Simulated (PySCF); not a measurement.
# Hs⁸²⁺, Mt⁸³⁺: ionisation energies with spin-orbit coupling

Aim: the ionisation energy of these ions from differences of total energies, at each level of theory, and how far each lands from the tabulated value where there is one.

Program: PySCF 2.14.0. Level of theory: two-component X2C-1e, generalised determinants. These are calculated values, not measurements, unless marked.

## 1. Starting point

```
Elements                                  : hassium (Z = 108), meitnerium (Z = 109)
Basis                                     : one for each species, given in its step
Hamiltonian                               : two-component X2C-1e, Gaussian nucleus, no Breit or QED terms; spin-orbit coupling, run by run: off; screened by Boettger's factors
Core shells frozen in the correlated runs : [Ne] (for Hs⁸²⁺)
State 1                                   : Hs⁸²⁺: [Ar] 3d8; 3d3/2 filled at m_j = -3/2, -1/2, +1/2, +3/2; 3d5/2 filled at m_j = -1/2, +1/2, +3/2, +5/2
State 2                                   : Mt⁸³⁺: [Ar] 3d8; 3d3/2 filled at m_j = -3/2, -1/2, +1/2, +3/2; 3d5/2 filled at m_j = -1/2, +1/2, +3/2, +5/2
Needed too, but not shown                 : Hs⁸³⁺ [Ar] 3d7 (4F), Mt⁸⁴⁺ [Ar] 3d7 (4F)
Methods                                   : GHF, GMP2
```

Outer shells as boxes (Hund's rule):

Hs82+ [Ar] 3d8
```
[Ar] core
3d [↑↓][↑↓][↑↓][↑ ][↑ ]
```

Mt83+ [Ar] 3d8
```
[Ar] core
3d [↑↓][↑↓][↑↓][↑ ][↑ ]
```

All steps ran in one process of a driver on top of PySCF, which takes the settings above as its task.

It was started by

```console
$ OMP_NUM_THREADS=1 python sorun2.py TASK.json OUT
```

The integrals over 114 functions and the set-up took 0.87 s of CPU time.

## 2. Hs⁸²⁺: the ladder of methods

Basis: an uncontracted even-tempered set (14 s from 35 bohr⁻², ratio 2.8; 13 p from 45 bohr⁻², ratio 2.8; 8 d from 45 bohr⁻², ratio 2.8; 3 f from 150 bohr⁻², ratio 3).

Level: GHF (spin-free).

Output:

```text
cycle= 1 E= -35012.2953268037  delta_E= -3.5e+04  |FDS-SDF|= 0.279
cycle= 2 E= -35012.3013086975  delta_E= -0.00598  |FDS-SDF|= 0.0114
cycle= 3 E= -35012.3013231479  delta_E= -1.45e-05  |FDS-SDF|= 0.000655
cycle= 4 E= -35012.3013232015  delta_E= -5.37e-08  |FDS-SDF|= 1.23e-05
cycle= 5 E= -35012.3013232016  delta_E= -2.91e-11  |FDS-SDF|= 3.28e-07
```

It took 6.5 s on 1 thread of Neoverse-V1, shared host, the integrals not counted.

Occupied spinors (without spin-orbit coupling the j labels only name the start):

| spinor shell | electrons | mean energy (eV) | weight of the nominal j | rms radius (bohr) |
| --- | --- | --- | --- | --- |
| 1s1/2 | 2 | -180976.0 | 1.000 | 0.0116 |
| 2s1/2 | 2 | -41503.0 | 1.000 | 0.0473 |
| 2p3/2 | 4 | -33614.0 | 0.833 | 0.0474 |
| 2p1/2 | 2 | -33628.8 | 0.667 | 0.0474 |
| 3s1/2 | 2 | -15370.9 | 1.000 | 0.120 |
| 3p3/2 | 4 | -13170.2 | 0.833 | 0.128 |
| 3p1/2 | 2 | -13189.1 | 0.667 | 0.128 |
| 3d5/2 | 4 | -11799.4 | 0.750 | 0.117 |
| 3d3/2 | 4 | -11797.9 | 0.700 | 0.117 |

M_J = 4, ⟨J²⟩ = 20.000, ⟨L²⟩ = 12.000, ⟨S²⟩ = 2.000.

Level: GMP2 (spin-free).

No log was kept for this step.

It took 3.9 s on 1 thread of Neoverse-V1, shared host, the integrals not counted.

With 16 electrons correlated and 58 very high virtual spinors dropped, the MP2 correlation energy is -0.59720 hartree. Largest pairs: 3d3/2-3d5/2 -0.1240, 3d5/2-3p3/2 -0.0887, 3d3/2-3p3/2 -0.0736, 3d3/2-3d3/2 -0.0585, 3d5/2-3d5/2 -0.0503.

Level: GHF (screened spin-orbit).

Output:

```text
cycle= 1 E= -35285.9351529838  delta_E= -3.53e+04  |FDS-SDF|= 1.79
cycle= 2 E= -35286.0291073885  delta_E= -0.094  |FDS-SDF|= 0.0441
cycle= 3 E= -35286.0304276401  delta_E= -0.00132  |FDS-SDF|= 0.0107
cycle= 4 E= -35286.0305796435  delta_E= -0.000152  |FDS-SDF|= 0.00189
cycle= 5 E= -35286.0305844971  delta_E= -4.85e-06  |FDS-SDF|= 1.97e-05
cycle= 6 E= -35286.0305844972  delta_E= -8.73e-11  |FDS-SDF|= 3.37e-07
```

It took 12 s on 1 thread of Neoverse-V1, shared host, the integrals not counted.

The outer occupied spinors:

| spinor shell | electrons | mean energy (eV) | weight of the nominal j | rms radius (bohr) |
| --- | --- | --- | --- | --- |
| 2s1/2 | 2 | -41428.0 | 1.000 | 0.0474 |
| 2p1/2 | 2 | -40428.8 | 1.000 | 0.0389 |
| 2p3/2 | 4 | -31551.9 | 1.000 | 0.0506 |
| 3s1/2 | 2 | -15349.3 | 1.000 | 0.120 |
| 3p1/2 | 2 | -14921.9 | 1.000 | 0.112 |
| 3p3/2 | 4 | -12621.5 | 1.000 | 0.134 |
| 3d3/2 | 4 | -12044.7 | 1.000 | 0.114 |
| 3d5/2 | 4 | -11625.7 | 1.000 | 0.119 |

M_J = 4, ⟨J²⟩ = 20.000, ⟨L²⟩ = 13.804, ⟨S²⟩ = 2.022.

Level: GMP2 (screened spin-orbit).

The driver printed no log here.

Time after the integrals: 2.5 s (1 thread of Neoverse-V1, shared host).

With 16 electrons correlated and 58 very high virtual spinors dropped, the MP2 correlation energy is -0.59867 hartree. Largest pairs: 3d3/2-3d5/2 -0.1247, 3d5/2-3p3/2 -0.0868, 3d3/2-3p3/2 -0.0740, 3d3/2-3d3/2 -0.0585, 3d5/2-3d5/2 -0.0497.

## 3. Mt⁸³⁺, method by method

Basis: an uncontracted even-tempered set (14 s from 36 bohr⁻², ratio 2.8; 13 p from 46 bohr⁻², ratio 2.8; 8 d from 46 bohr⁻², ratio 2.8; 3 f from 160 bohr⁻², ratio 3).

Level: GHF (spin-free).

Output:

```text
cycle= 1 E= -35829.5049967678  delta_E= -3.58e+04  |FDS-SDF|= 0.287
cycle= 2 E= -35829.5110828811  delta_E= -0.00609  |FDS-SDF|= 0.0118
cycle= 3 E= -35829.5110977773  delta_E= -1.49e-05  |FDS-SDF|= 0.000658
cycle= 4 E= -35829.5110978303  delta_E= -5.3e-08  |FDS-SDF|= 1.22e-05
cycle= 5 E= -35829.5110978303  delta_E= -2.91e-11  |FDS-SDF|= 3.32e-07
```

It took 6.5 s on 1 thread of Neoverse-V1, shared host, the integrals not counted.

Occupied spinors (without spin-orbit coupling the j labels only name the start):

| spinor shell | electrons | mean energy (eV) | weight of the nominal j | rms radius (bohr) |
| --- | --- | --- | --- | --- |
| 1s1/2 | 2 | -185451.1 | 1.000 | 0.0114 |
| 2s1/2 | 2 | -42662.2 | 1.000 | 0.0465 |
| 2p1/2 | 2 | -34396.1 | 0.667 | 0.0468 |
| 2p3/2 | 4 | -34381.2 | 0.833 | 0.0468 |
| 3s1/2 | 2 | -15795.4 | 1.000 | 0.118 |
| 3p1/2 | 2 | -13508.3 | 0.667 | 0.127 |
| 3p3/2 | 4 | -13489.2 | 0.833 | 0.127 |
| 3d5/2 | 4 | -12075.7 | 0.750 | 0.115 |
| 3d3/2 | 4 | -12074.1 | 0.700 | 0.115 |

M_J = 4, ⟨J²⟩ = 20.000, ⟨L²⟩ = 12.000, ⟨S²⟩ = 2.000.

Level: GMP2 (spin-free).

The driver printed no log here.

Time after the integrals: 4 s (1 thread of Neoverse-V1, shared host).

With 16 electrons correlated and 58 very high virtual spinors dropped, the MP2 correlation energy is -0.59512 hartree. Largest pairs: 3d3/2-3d5/2 -0.1232, 3d5/2-3p3/2 -0.0880, 3d3/2-3p3/2 -0.0732, 3d3/2-3d3/2 -0.0582, 3d5/2-3d5/2 -0.0500.

Level: GHF (screened spin-orbit).

Output:

```text
cycle= 1 E= -36123.1454000968  delta_E= -3.61e+04  |FDS-SDF|= 1.87
cycle= 2 E= -36123.2439561346  delta_E= -0.0986  |FDS-SDF|= 0.045
cycle= 3 E= -36123.2452131578  delta_E= -0.00126  |FDS-SDF|= 0.0104
cycle= 4 E= -36123.2453502096  delta_E= -0.000137  |FDS-SDF|= 0.00196
cycle= 5 E= -36123.2453552423  delta_E= -5.03e-06  |FDS-SDF|= 2.02e-05
cycle= 6 E= -36123.2453552424  delta_E= -1.09e-10  |FDS-SDF|= 3.21e-07
```

Time after the integrals: 12 s (1 thread of Neoverse-V1, shared host).

The outer occupied spinors:

| spinor shell | electrons | mean energy (eV) | weight of the nominal j | rms radius (bohr) |
| --- | --- | --- | --- | --- |
| 2s1/2 | 2 | -42582.2 | 1.000 | 0.0466 |
| 2p1/2 | 2 | -41572.1 | 1.000 | 0.0382 |
| 2p3/2 | 4 | -32231.7 | 1.000 | 0.0501 |
| 3s1/2 | 2 | -15772.2 | 1.000 | 0.118 |
| 3p1/2 | 2 | -15339.2 | 1.000 | 0.111 |
| 3p3/2 | 4 | -12915.7 | 1.000 | 0.133 |
| 3d3/2 | 4 | -12331.9 | 1.000 | 0.112 |
| 3d5/2 | 4 | -11894.6 | 1.000 | 0.118 |

M_J = 4, ⟨J²⟩ = 20.000, ⟨L²⟩ = 13.828, ⟨S²⟩ = 2.040.

Level: GMP2 (screened spin-orbit).

This step left no log, only its results.

Time after the integrals: 2.2 s (1 thread of Neoverse-V1, shared host).

With 16 electrons correlated and 58 very high virtual spinors dropped, the MP2 correlation energy is -0.59679 hartree. Largest pairs: 3d3/2-3d5/2 -0.1240, 3d5/2-3p3/2 -0.0860, 3d3/2-3p3/2 -0.0736, 3d3/2-3d3/2 -0.0583, 3d5/2-3d5/2 -0.0493.

## 4. The energy differences

Ionisation energy: Hs⁸²⁺ [Ar] 3d8 [3d3/2^4 3d5/2^4, M_J = 4] → Hs⁸³⁺ [Ar] 3d7 [3d3/2^4 3d5/2^3, M_J = 9/2].

| method | value (eV) | less the reference (eV) |
| --- | --- | --- |
| GHF (spin-free) | 11775.9 | +165.9 |
| GMP2 (spin-free) | 11777.2 | +167.2 |
| GHF (screened spin-orbit) | 11611.6 | +1.6 |
| GMP2 (screened spin-orbit) | 11612.8 | +2.8 |

Reference: 11610 ± 170 eV (theoretical estimate listed by NIST; NIST Atomic Spectra Database, ionization energies). For this ion Breit and QED terms and the two-electron picture change, all absent here, are large against electron correlation. The spin-free rows relax to the high-spin LS determinant and lack the spin-orbit shift.

Ionisation energy: Mt⁸³⁺ [Ar] 3d8 [3d3/2^4 3d5/2^4, M_J = 4] → Mt⁸⁴⁺ [Ar] 3d7 [3d3/2^4 3d5/2^3, M_J = 9/2].

| method | value (eV) | less the reference (eV) |
| --- | --- | --- |
| GHF (spin-free) | 12051.9 | +181.9 |
| GMP2 (spin-free) | 12053.2 | +183.2 |
| GHF (screened spin-orbit) | 11880.3 | +10.3 |
| GMP2 (screened spin-orbit) | 11881.5 | +11.5 |

Reference: 11870 ± 190 eV (theoretical estimate listed by NIST; NIST Atomic Spectra Database, ionization energies). For this ion Breit and QED terms and the two-electron picture change, all absent here, are large against electron correlation. The spin-free rows relax to the high-spin LS determinant and lack the spin-orbit shift.

The differences also use runs on Hs⁸³⁺ [Ar] 3d7 (4F), Mt⁸⁴⁺ [Ar] 3d7 (4F), which are not shown here.

## 5. What came out

| quantity | value |
| --- | --- |
| ionisation energy, Hs⁸²⁺ | GHF (spin-free) 11775.9, GMP2 (screened spin-orbit) 11612.8 eV; reference 11610 ± 170 |
| ionisation energy, Mt⁸³⁺ | GHF (spin-free) 12051.9, GMP2 (screened spin-orbit) 11881.5 eV; reference 11870 ± 190 |

For the first difference the methods span 165.57 eV, from GHF (screened spin-orbit) (11611.6) to GMP2 (spin-free) (11777.2). The reference is uncertain or not like for like (spin-orbit coupling or other relativistic terms), so no ranking of close methods is drawn. Spin-orbit coupling moves the first difference by -164.381 eV at GMP2. All values hold for this basis alone; no basis-set limit was taken.
